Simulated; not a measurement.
# CoO: a hydrostatic pressure series, part 3 of 3

A pressure series on CoO (-1 to 1 GPa): equation of state, axes and gap.

DFT PBE, scalar-relativistic, plane waves, PAW. The steps go on from the part before.

## Step 5: 1 GPa

File input.yaml:

```yaml
crystal:
  lattice:
    - [1.5971464059, 0.9221129074, 5.0815172576]
    - [-1.5971464059, 0.9221129074, 5.0815172576]
    - [0.0, -1.8442258148, 5.0815172576]
  atoms:
    - { symbol: Co, position: [0.9993077707, 0.9993077707, 0.9993077707], spin: -2.25 }
    - { symbol: Co, position: [0.4993077506, 0.4993077506, 0.4993077506], spin: 2.25 }
    - { symbol: O, position: [0.3756917426, 0.3756917426, 0.3756917426], spin: -0.15 }
    - { symbol: O, position: [0.8756920861, 0.8756920861, 0.8756920861], spin: 0.15 }
basis:
  ecutwfc: 420
kpoints:
  mp_grid: { grid: [12, 12, 12] }
hamiltonian:
  xc: pbe
scf:
  occupations: { method: gaussian, width: 0.01 }
output:
  forces: true
  stress: true
  eigenvalues: true
  populations: true
magnetization:
  spin_polarized: true
relax:
  adjacent_minimum: "off"
  f_tol: 0.008
  max_steps: 50
  cell: { stress_tol: 0.08, p_target: 1.0 }
```

The run is started by

```sh
> dft run input.yaml --threads 1 --pin off --max-ram 2560MiB --backend cpu --events-out ev --progress --plain --runs-dir out
```

Output:

```text
Warning: RAYON_NUM_THREADS=1 ignored (pool sized by the plan → 1); use --threads N
basis.fft_grid_basis auto: the FFT boxes are laid along the combinations [[1, 0, -1], [0, 1, -1], [0, 0, 1]] of the cell's own vectors, 3.194, 3.194 and 5.406 Å long. The dense box has 24×24×40 points. Along the cell's own vectors, as sized, it would have 40×40×40, 2.78 times as many. Of the 6 symmetry operations that the crystal satisfies within crystal.symmetry.tolerance (time reversal apart; of a slab, those that keep its plane) the dense box along the cell's own vectors carries 6, and the one as laid loses 4 of those. basis.fft_grid_basis: typed keeps the cell's own vectors: state it where this run's energies or levels are differenced outside the engine with another run's, or held beside a run that keeps those vectors.
Engine: dft, aarch64-unknown-linux-gnu
Pseudopotentials: kind: paw
Pseudopotential: Co, paw, valence charge 17, recommended cutoff 420 eV (normal), Co.paw
Pseudopotential: O, paw, valence charge 6, recommended cutoff 420 eV (normal), O.paw
Functional definition: PBE
  parameter kappa = 0.804
  parameter beta = 0.06672455060314922
  exchange = pbe_x(kappa = kappa, mu = beta*pi^2/3)
  correlation = pbe_c(beta = beta)
Crystal: 4 atoms, lattice volume = 44.903 Å³
Basis set: ecut = 420 eV, 881 PW (Γ), FFT grids on a1−a3, a2−a3, a3, exchange–correlation on 48×48×80 points (8 copies of the dense FFT grid, shifted against one another)
Bands: 31, of which v1, the nominal top of the filled ones, is band 23 counted from 1 (22 counted from 0)
Symmetry: 6 space group operations
Space group: R3m (ITA 160), of the structure as read, at distance tolerance 3.6e-5 Å
Magnetic group: BNS 160.68 (UNI 1298), of the structure as read, at distance tolerance 3.6e-5 Å
k-points: 189 of 1728 (time reversal used)
Non-local potential: Co, projectors of the file, l = 0: 3, l = 1: 2, l = 2: 3, l = 3: 1
Non-local potential: O, projectors of the file, l = 0: 2, l = 1: 2, l = 2: 1
PAW form: soft (Blöchl's): semilocal exchange-correlation on the pseudo side does not see the compensation charge
PAW one-centre angular grid: Co, 590 points (default); XC on 64 Gauss nodes
PAW one-centre angular grid: O, 110 points (default); XC on 64 Gauss nodes
Initial density: superposition of atomic densities (chi_scale 0.1, normalization cell, long waves kept (reshape's long-wave potential 0.00 eV rms))
Starting moments: Σ|m| = 4.8 μB on 4 of 4 sites
Starting magnetic order: antiferromagnet; a translation exchanges its spin sublattices: spin-degenerate at every k-point
Initial wavefunctions: pseudopotential atomic-orbital guess
Functional: x = pbe(κ = 0.804, μ = 0.2195149727645171), c = pbe(β = 0.06672455060314922)
WARN: the translation (0.5, 0.5, 0.5) carries every atom to within crystal.symmetry.tolerance of an atom of its element with the starting moment reversed, but both spin channels are solved: site 2 translated lies 5.95e-7 (fractional; 5.24e-6 Å) from site 3 (counted from 0 in this solve's list of atoms, which can differ from the deck's where the deck declares a space group, asks for a supercell or sets defects), and one channel is solved only where every such distance is under 5.68e-14 (fractional). A two-channel solve makes about twice the Hamiltonian applications of a one-channel solve. Where the deck types every atom, coordinates typed digit for digit as the partner's plus the translation, between 0 and 1 (0.2553 and 0.7553), lie under that distance; relaxed ones, or ones converted from Cartesian, may not. crystal.symmetry.spin_inversion_symmetry: false solves both channels without this notice (see the input reference for what else it changes)
SCF iter   1: F=—  HF=-11381.291058 eV  |F-HF|=—  |Δ(HF+E_count)|=         —  Δρ=1.02e-1 (↑1.02e-1 ↓1.02e-1)  dr2=1.37e1  dr2_m=1.45e-1  M=0.000 μB ∫|m|=4.335 μB  β_m=0.30  ethr=3.10e-3  ⟨swp⟩=5.0  Hψ=43580  notcnv=0
Mixer restart at iter 1: flushing history
preconditioner: auto → Kerker (q_TF=auto, 2.739 Å⁻¹)  [metal: Δε(μ)=0.002 eV  Ē_g=10.804 eV  σ=0.010 eV  W_gap=0.11  n_scr=16 (ndim 8)  ℏωp=30.4 eV  f_vac=0.000  D(μ)=7.57/eV (n_scr^D=128)]
spin=Collinear: Kerker preconditioning applied to the charge; magnetization (m = ρ↑ − ρ↓) channel mixes plain (no charge-response kernel on spin).
SCF iter   2: F=—  HF=-11381.978097 eV  |F-HF|=—  |Δ(HF+E_count)|=   6.87e-1  Δρ=4.33e-2 (↑4.33e-2 ↓4.33e-2)  dr2=2.72e0  dr2_m=9.04e-2  M=0.000 μB ∫|m|=4.401 μB  β_m=0.39  ethr=3.10e-3  ⟨swp⟩=3.0  Hψ=27181  notcnv=0  defer=1094
SCF iter   3: F=—  HF=-11383.662019 eV  |F-HF|=—  |Δ(HF+E_count)|=    1.68e0  Δρ=2.21e-2 (↑2.21e-2 ↓2.21e-2)  dr2=4.63e-1  dr2_m=4.55e-2  M=-0.000 μB ∫|m|=4.483 μB  β_m=0.64  ethr=3.10e-3  ⟨swp⟩=2.1  Hψ=18338  notcnv=0  defer=1090
SCF iter   4: F=—  HF=-11384.907111 eV  |F-HF|=—  |Δ(HF+E_count)|=    1.25e0  Δρ=1.71e-2 (↑1.70e-2 ↓1.71e-2)  dr2=2.44e-1  dr2_m=2.94e-2  M=-0.000 μB ∫|m|=4.658 μB  β_m=0.82  ethr=1.01e-3  ⟨swp⟩=2.2  Hψ=20914  notcnv=0  defer=1082
SCF iter   5: F=—  HF=-11385.045168 eV  |F-HF|=—  |Δ(HF+E_count)|=         —  Δρ=9.48e-3 (↑9.48e-3 ↓9.06e-3)  dr2=4.56e-2  dr2_m=2.57e-2  M=0.000 μB ∫|m|=4.853 μB  β_m=0.82  ethr=5.31e-4  ⟨swp⟩=2.0  Hψ=18250  notcnv=0  defer=1082
Mixer restart at iter 5: flushing history
SCF iter   6: F=—  HF=-11385.051088 eV  |F-HF|=—  |Δ(HF+E_count)|=   5.92e-3  Δρ=4.13e-3 (↑3.62e-3 ↓4.13e-3)  dr2=1.08e-2  dr2_m=3.27e-3  M=-0.000 μB ∫|m|=4.872 μB  β_m=0.91  ethr=9.92e-5  ⟨swp⟩=2.1  Hψ=22169  notcnv=0  defer=1080
SCF iter   7: F=—  HF=-11385.054619 eV  |F-HF|=—  |Δ(HF+E_count)|=   3.53e-3  Δρ=2.88e-3 (↑2.59e-3 ↓2.88e-3)  dr2=7.09e-3  dr2_m=4.45e-5  M=0.000 μB ∫|m|=4.872 μB  β_m=0.77  ethr=2.34e-5  ⟨swp⟩=2.5  Hψ=21641  notcnv=0  defer=1080
SCF iter   8: F=—  HF=-11385.052775 eV  |F-HF|=—  |Δ(HF+E_count)|=   1.84e-3  Δρ=1.04e-3 (↑1.04e-3 ↓9.97e-4)  dr2=1.46e-3  dr2_m=9.25e-6  M=-0.000 μB ∫|m|=4.876 μB  β_m=0.78  ethr=1.54e-5  ⟨swp⟩=2.5  Hψ=22589  notcnv=0  defer=1080
SCF iter   9: F=—  HF=-11385.053008 eV  |F-HF|=—  |Δ(HF+E_count)|=   2.33e-4  Δρ=5.22e-4 (↑4.42e-4 ↓5.22e-4)  dr2=3.38e-4  dr2_m=3.78e-6  M=0.000 μB ∫|m|=4.874 μB  β_m=0.81  ethr=3.17e-6  ⟨swp⟩=2.0  Hψ=16046  notcnv=0  defer=1080
SCF iter  10: F=—  HF=-11385.053149 eV  |F-HF|=—  |Δ(HF+E_count)|=   1.41e-4  Δρ=4.90e-4 (↑4.90e-4 ↓3.70e-4)  dr2=1.64e-4  dr2_m=1.96e-6  M=-0.000 μB ∫|m|=4.873 μB  β_m=0.65  ethr=7.34e-7  ⟨swp⟩=2.0  Hψ=22275  notcnv=0  defer=1080
SCF iter  11: F=—  HF=-11385.053130 eV  |F-HF|=—  |Δ(HF+E_count)|=   1.93e-5  Δρ=1.25e-4 (↑1.15e-4 ↓1.25e-4)  dr2=1.02e-5  dr2_m=2.75e-7  M=-0.000 μB ∫|m|=4.873 μB  β_m=0.83  ethr=3.57e-7  ⟨swp⟩=2.5  Hψ=19608  notcnv=0  defer=1078
SCF iter  12: F=—  HF=-11385.053007 eV  |F-HF|=—  |Δ(HF+E_count)|=   1.23e-4  Δρ=3.04e-5 (↑3.04e-5 ↓2.58e-5)  dr2=5.55e-7  dr2_m=9.20e-8  M=-0.000 μB ∫|m|=4.873 μB  β_m=0.85  ethr=2.22e-8  ⟨swp⟩=2.0  Hψ=20271  notcnv=0  defer=1078
SCF iter  13: F=—  HF=-11385.053007 eV  |F-HF|=—  |Δ(HF+E_count)|=   7.71e-8  Δρ=8.30e-6 (↑6.46e-6 ↓8.30e-6)  dr2=5.27e-8  dr2_m=1.54e-9  M=0.000 μB ∫|m|=4.873 μB  β_m=0.93  ethr=1.21e-9  ⟨swp⟩=2.1  Hψ=19223  notcnv=0  defer=1078
SCF iter  14: F=-11385.053007 eV  HF=-11385.053007 eV  |F-HF|=4.30e-8  |Δ(HF+E_count)|=   2.86e-8  Δρ=6.12e-6 (↑5.69e-6 ↓6.12e-6)  dr2=5.09e-8  dr2_m=4.83e-10  M=0.000 μB ∫|m|=4.873 μB  ethr=1.15e-10  ⟨swp⟩=7.9  Hψ=48266  notcnv=0
SCF 1 converged in 14 iterations: F = -11385.053007 eV  dr2 = 5.09e-8
relax step   1: F+E_penalty+E_count = -11385.05300658 eV  Δ(F+E_penalty+E_count) = +0.000e0 eV  max|allowed force component| = 8.852e-3 eV/Å  Δτ_max = 0.0000 Å  P = +1.357 GPa  Ω = 44.903 Å³  (14 SCF iters, dr2 threshold 1.00e-7 eV, accepted)
[... 14 lines left out ...]
relax step   2: F+E_penalty+E_count = -11385.05319328 eV  Δ(F+E_penalty+E_count) = -1.867e-4 eV  max|allowed force component| = 7.263e-3 eV/Å  Δτ_max = 0.0002 Å  P = +1.196 GPa  Ω = 44.951 Å³  energy of the carried Pulay correction = -2.020e-4 eV  (6 SCF iters, dr2 threshold 3.36e-7 eV, accepted)
[... 12 lines left out ...]
relax step   3: F+E_penalty+E_count = -11385.05335439 eV  Δ(F+E_penalty+E_count) = -1.611e-4 eV  max|allowed force component| = 2.133e-3 eV/Å  Δτ_max = 0.0003 Å  P = +0.999 GPa  Ω = 45.010 Å³  energy of the carried Pulay correction = -4.483e-4 eV  (7 SCF iters, dr2 threshold 1.26e-7 eV, accepted)
[... 13 lines left out ...]
relax step   4: F+E_penalty+E_count = -11385.05380950 eV  Δ(F+E_penalty+E_count) = -4.551e-4 eV  max|allowed force component| = 2.123e-3 eV/Å  Δτ_max = 0.0000 Å  P = +1.015 GPa  Ω = 45.010 Å³  stress off target by 1.50e-2 GPa  SCF on the basis re-selected at this cell (its energy is not comparable with the rows above)  (8 SCF iters)
basis re-selected at this cell: Δ(F+E_penalty+E_count) = -4.551e-4 eV, ΔP = +0.016 GPa vs the last step (what re-selecting the basis moved, of the pressure what is left beyond the Pulay correction that the steps carried, after the strain that the cell walked since its last selection, with what the two solves' SCF thresholds leave and, on support functions, any second-order correction that the steps lacked; it is no measure of the basis error at this ecutwfc). This SCF's stress stands 1.50e-2 GPa from its target on what of the cell is left free (relax.cell.stress_tol is 8.00e-2 GPa) and its largest allowed force component is 2.12e-3 eV/Å (relax.f_tol is 8.00e-3 eV/Å): within both
SCF converged after 8 iterations
Magnetization: -0.0000 μB (23.0000 up, 23.0000 down)
Absolute magnetization: 4.8794 μB (∫|ρ↑−ρ↓|, with the PAW one-centre terms)
Spin contamination: 2.4516 ħ² per cell (⟨S²⟩ above its minimum at these occupations)
Per-site moments (μB) at R_I (Å): [(-2.032371434717973, 0.7780979314387082), (2.0323405676163033, 0.7780821149358719), (-0.1404067142447222, 0.7780821149358719), (0.14041423801094036, 0.7780979314387082)]
Free energy (F): -11385.053810 eV
Harris-Foulkes:  -11385.053810 eV  (|F-HF|=1.09e-11)
Internal energy: -11385.053809 eV  (E = F + TS)
E sigma→0 (E₀):  -11385.053809 eV
Entropy (-TS):   -0.000000 eV (-0.000 meV/atom)
Fermi energy:    11.665922 eV
--- Per-component energies (eV) ---
  E_band       = -724.991298
  E_kinetic    = 1239.935902
  E_local      = -7709.897155  (includes V_loc(G=0)·N_el)
  E_nonlocal   = 1024.221646
  E_hartree    = 3182.874061
  E_xc         = -458.103604
  E_vxc        = -588.681422  (∫ρ·V_xc dr)
  E_paw        = -3352.734372  (= ΣΔE_a)
  E_vpaw       = -1056.323397  (= ΣTr[D̂ρ^β])
  E_aug_tail   = 0.005214  (compensation charges beyond the density's cutoff)
  E_ewald      = -5311.355502
  E_smearing   = -0.000000  (= −TS)
  E_closure    = -0.000000  (closes the sum)
  Σ components = -11385.053810   (vs F -11385.053810, Δ=0.00e0)
--- Forces (eV/Å), atoms counted from 1 ---
  atom   1  Co    -0.00000000     0.00000000     0.00166367
  atom   2  Co    -0.00000000     0.00000000     0.00185199
  atom   3  O     -0.00000000    -0.00000000    -0.00212376
  atom   4  O     -0.00000000    -0.00000000    -0.00139616
  max |Σ_I F_I| component: 4.27e-6 eV/Å
--- Stress (GPa, compression-positive) ---
        1.015009       0.000000       0.000000
        0.000000       1.015009      -0.000000
        0.000000      -0.000000       1.014996
  P = ⅓ Tr σ = 1.0150 GPa (10.150 kbar)
--- Band table (eV; the first three rows and the last of 378) ---
  k-point 0 ↑: bands = ["-85.0692", "-82.4224", "-48.5242", "-48.2713", "-48.2713", "-45.9247", "-45.6906", "-45.6906", "-8.6389", "-7.8890", "4.4565", "5.3824", "5.3824", "5.4793", "6.3001", "6.3001", "9.4336", "9.4336", "9.7428", "10.5381", "10.5381", "11.3237", "11.3237", "11.6902", "13.2964", "13.6024", "13.6024", "17.2618", "19.0729", "24.9752", "24.9752"]
[... 3 lines left out ...]
--- Relaxed structure (3 steps of the walk, 3 accepted, 1 SCFs on fresh bases) ---
  F+E_penalty+E_count = -11385.05380950 eV   max|allowed force component| = 2.123e-3 eV/Å   (the final SCF, on the basis selected at the relaxed cell)
  cell:  # Å, volume = 45.0101 Å³
    - [1.5986742927317306, 0.9229950332551988, 5.083924696261885]
    - [-1.5986742927317306, 0.9229950332551988, 5.083924696261885]
    - [1.002876885317154e-34, -1.8459900665103977, 5.083924696261885]
  atoms:
    - { symbol: Co, position: [0.9993374395635156, 0.9993374395635156, 0.9993374395635156] }
    - { symbol: Co, position: [0.49933826375356677, 0.49933826375356677, 0.49933826375356677] }
    - { symbol: O, position: [0.37566349243901254, 0.37566349243901254, 0.37566349243901254] }
    - { symbol: O, position: [0.8756601542439049, 0.8756601542439049, 0.8756601542439049] }
--- Löwdin populations: 4 sites ---
  site symbol       q [e]    m [muB]
     0     Co     15.9640    -2.1964
     1     Co     15.9640     2.1964
     2      O      6.8846    -0.2028
     3      O      6.8846     0.2029
  spilling = 0.006583 (of n_electrons = 46.000000)
```

Wall time 4.4 min (1 thread of Arm Neoverse V1, shared host); peak memory 0.67 GiB.

The steps of the relaxation:

| step | energy from step 1 (eV/cell) | largest force component (eV/Å) | pressure (GPa) | volume (Å³) |
| --- | --- | --- | --- | --- |
| 1 | 0.0000 | 0.0089 | 1.36 | 44.90 |
| 2 | -0.0002 | 0.0073 | 1.20 | 44.95 |
| 3 | -0.0003 | 0.0021 | 1.00 | 45.01 |
| 4 | -0.0008 | 0.0021 | 1.02 | 45.01 |

Step 1 is the start. Step 4 repeats the geometry before it on a plane-wave basis chosen anew for that cell, so its energy need not be comparable with the rows above.

«Before» is this run's own start.

|  | before | after | change |
| --- | --- | --- | --- |
| a (Å) | 5.406 | 5.409 | +0.1 % |
| b (Å) | 5.406 | 5.409 | +0.1 % |
| c (Å) | 5.406 | 5.409 | +0.1 % |
| α (°) | 34.37 | 34.38 | 0.0 % |
| β (°) | 34.37 | 34.38 | 0.0 % |
| γ (°) | 34.37 | 34.38 | 0.0 % |
| volume (Å³/atom) | 11.23 | 11.25 | +0.2 % |
| shortest distance (Å) | 1.884 | 1.886 | +0.1 % |
| space group (0.01 Å) | R3m | R3m | same |

The run keeps the 6 symmetry operations of the start, so it could not have lowered the symmetry.

Site by site:

| atom | moment in the atom's sphere (μB) | Löwdin electrons |
| --- | --- | --- |
| Co1 | -2.03 | 15.96 |
| Co2 | 2.03 | 15.96 |
| O3 | -0.14 | 6.88 |
| O4 | 0.14 | 6.88 |

The Löwdin counts miss 0.30 of the 46 electrons, which the atomic orbitals do not span, so they are no charges.

## Step 6: A further run, with the input changed

File input.yaml:

```yaml
crystal:
  lattice:
    - [1.5986742927, 0.9229950333, 5.0839246963]
    - [-1.5986742927, 0.9229950333, 5.0839246963]
    - [0.0, -1.8459900665, 5.0839246963]
  atoms:
    - { symbol: Co, position: [0.9993374396, 0.9993374396, 0.9993374396], spin: -2.25 }
    - { symbol: Co, position: [0.4993382638, 0.4993382638, 0.4993382638], spin: 2.25 }
    - { symbol: O, position: [0.3756634924, 0.3756634924, 0.3756634924], spin: -0.15 }
    - { symbol: O, position: [0.8756601542, 0.8756601542, 0.8756601542], spin: 0.15 }
basis:
  ecutwfc: 420
kpoints:
  mp_grid: { grid: [12, 12, 12] }
hamiltonian:
  xc: pbe
scf:
  occupations: { method: gaussian, width: 0.01 }
  max_iter: 60
output:
  forces: true
  eigenvalues: true
  stress: true
magnetization:
  spin_polarized: true
total_charge: 4
```

The run is started by

```sh
> dft run input.yaml --threads 1 --pin off --max-ram 2560MiB --backend cpu --events-out ev --progress --plain --runs-dir out
```

Output, shortened:

```text
Warning: RAYON_NUM_THREADS=1 ignored (pool sized by the plan → 1); use --threads N
[...]
Pseudopotentials: kind: paw
Pseudopotential: Co, paw, valence charge 17, recommended cutoff 420 eV (normal), Co.paw
Pseudopotential: O, paw, valence charge 6, recommended cutoff 420 eV (normal), O.paw
Functional definition: PBE
[...]
Crystal: 4 atoms, lattice volume = 45.010 Å³
[...]
--- Forces (eV/Å), atoms counted from 1 ---
  atom   1  Co    -0.00000000    -0.00000000    -0.82218337
  atom   2  Co    -0.00000000    -0.00000000    -0.82243619
  atom   3  O      0.00000000     0.00000000     0.82205127
  atom   4  O      0.00000000     0.00000000     0.82256266
[...]
--- Stress (GPa, compression-positive) ---
       19.408199       0.000000       0.000000
        0.000000      19.408199      -0.000000
        0.000000      -0.000000       8.953572
  P = ⅓ Tr σ = 15.9233 GPa (159.233 kbar)
--- Band table (eV; the first three rows and the last of 378) ---
[...]
```

Wall time 1.7 min (1 thread of Arm Neoverse V1, shared host); peak memory 0.65 GiB.

## Step 7: A look at that input

The run converged and reported no error. Convergence says nothing about whether the input makes sense.

Look at the input: total_charge is 4. With this charge the calculation describes a differently charged system.

To undo it: delete total_charge (the default then holds).

| run | ending | energy change | pressure (GPa) | gap (eV) | abs. moment (μB) | force (eV/Å) | cycles | time |
| --- | --- | --- | --- | --- | --- | --- | --- | --- |
| step 5 | converged | - | 1.0 | 0.05 | 4.88 | 0.00 | - | 4.4 min |
| altered | converged | not comparable | 15.9 | 0.21 | 7.27 | 0.82 | 17 | 1.7 min |

After a change of charge the difference of the totals has no physical meaning; the pressure goes from 1.0 to 15.9 GPa, the gap on the mesh goes from 0.05 to 0.21 eV, the absolute moment goes from 4.88 to 7.27 μB and the largest force goes from 0.00 to 0.82 eV/Å. A charged periodic cell is neutralised by a uniform background, so its energy and pressure also depend on the cell's size.

## Step 8: The gap over the whole zone at 1 GPa

File input.yaml:

```yaml
crystal:
  lattice:
    - [1.5986742927, 0.9229950333, 5.0839246963]
    - [-1.5986742927, 0.9229950333, 5.0839246963]
    - [0.0, -1.8459900665, 5.0839246963]
  atoms:
    - { symbol: Co, position: [0.9993374396, 0.9993374396, 0.9993374396], spin: -2.24 }
    - { symbol: Co, position: [0.4993382638, 0.4993382638, 0.4993382638], spin: 2.24 }
    - { symbol: O, position: [0.3756634924, 0.3756634924, 0.3756634924], spin: -0.15 }
    - { symbol: O, position: [0.8756601542, 0.8756601542, 0.8756601542], spin: 0.15 }
basis:
  ecutwfc: 420
kpoints:
  mp_grid: { grid: [12, 12, 12] }
  band_path: { path: [VBM, CBM], npoints: 2 }
hamiltonian:
  xc: pbe
scf:
  occupations: { method: gaussian, width: 0.01 }
output:
  forces: true
  stress: true
  eigenvalues: true
  populations: true
magnetization:
  spin_polarized: true
checkpoint:
  read: start.run
  write: ck
  compress: false
  write_wavefunctions: false
  write_every: 100000
```

The run is started by

```sh
> dft run input.yaml --threads 1 --pin off --max-ram 2560MiB --backend cpu --events-out ev --progress --plain --runs-dir out
```

Output, shortened:

```text
[...]
SCF converged after 2 iterations
Magnetization: -0.0000 μB (23.0000 up, 23.0000 down)
Absolute magnetization: 4.8794 μB (∫|ρ↑−ρ↓|, with the PAW one-centre terms)
Spin contamination: 2.4516 ħ² per cell (⟨S²⟩ above its minimum at these occupations)
[...]
        1.014930       0.000000       0.000000
        0.000000       1.014930       0.000000
        0.000000       0.000000       1.014932
  P = ⅓ Tr σ = 1.0149 GPa (10.149 kbar)
--- Band table (eV; the first three rows and the last of 378) ---
[...]
--- Löwdin populations: 4 sites ---
  site symbol       q [e]    m [muB]
     0     Co     15.9640    -2.1964
     1     Co     15.9640     2.1964
     2      O      6.8846    -0.2028
     3      O      6.8846     0.2029
  spilling = 0.006583 (of n_electrons = 46.000000)
```

Wall time 63 s (1 thread of Arm Neoverse V1, shared host); peak memory 0.63 GiB.

The edges found: valence top at (0.500, 0.500, 0.500), conduction bottom at (0.000, 0.000, 0.000), gap 0.050 eV.

## Step 9: The series

| P (GPa) | V (Å³/atom) | V/V0 | a (Å) | b (Å) | c (Å) | ΔH (eV/atom) | gap (eV) | moment (μB/cell) |
| --- | --- | --- | --- | --- | --- | --- | --- | --- |
| -1 | 11.42 | 1.008 | 5.439 | 5.439 | 5.439 | -0.071 | 0.06 | 0.00 |
| 0 | 11.34 | 1.000 | 5.423 | 5.423 | 5.423 | 0.000 | 0.05 | 0.00 |
| 1 | 11.25 | 0.993 | 5.409 | 5.409 | 5.409 | 0.071 | 0.05 | 0.00 |

ΔH is E + PV over the energy at zero pressure; a, b and c are the vectors of the computed cell. Gaps are Kohn-Sham gaps over the whole zone.

## Step 10: What came out

This closing draws on all 3 parts.

| quantity | value |
| --- | --- |
| volume at 1 GPa | 11.25 Å³/atom, V/V0 = 0.993 |
| gap at 0 and 1 GPa | 0.05 eV; 0.05 eV |
| step 3, run with dispersion d3bjatm, chi_scale 0.3 (against step 2) | -204.4 meV/atom; the pressure goes from -1.0 to -3.8 GPa |
| step 6, run with total_charge 4 (against step 5) | converged, 17 SCF cycles; not a sound result |

Up to 1 GPa the volume falls by 0.7 %. The gap goes from 0.05 eV at zero pressure to 0.05 eV at 1 GPa. Other structures may take over in this range; these runs cannot find them.
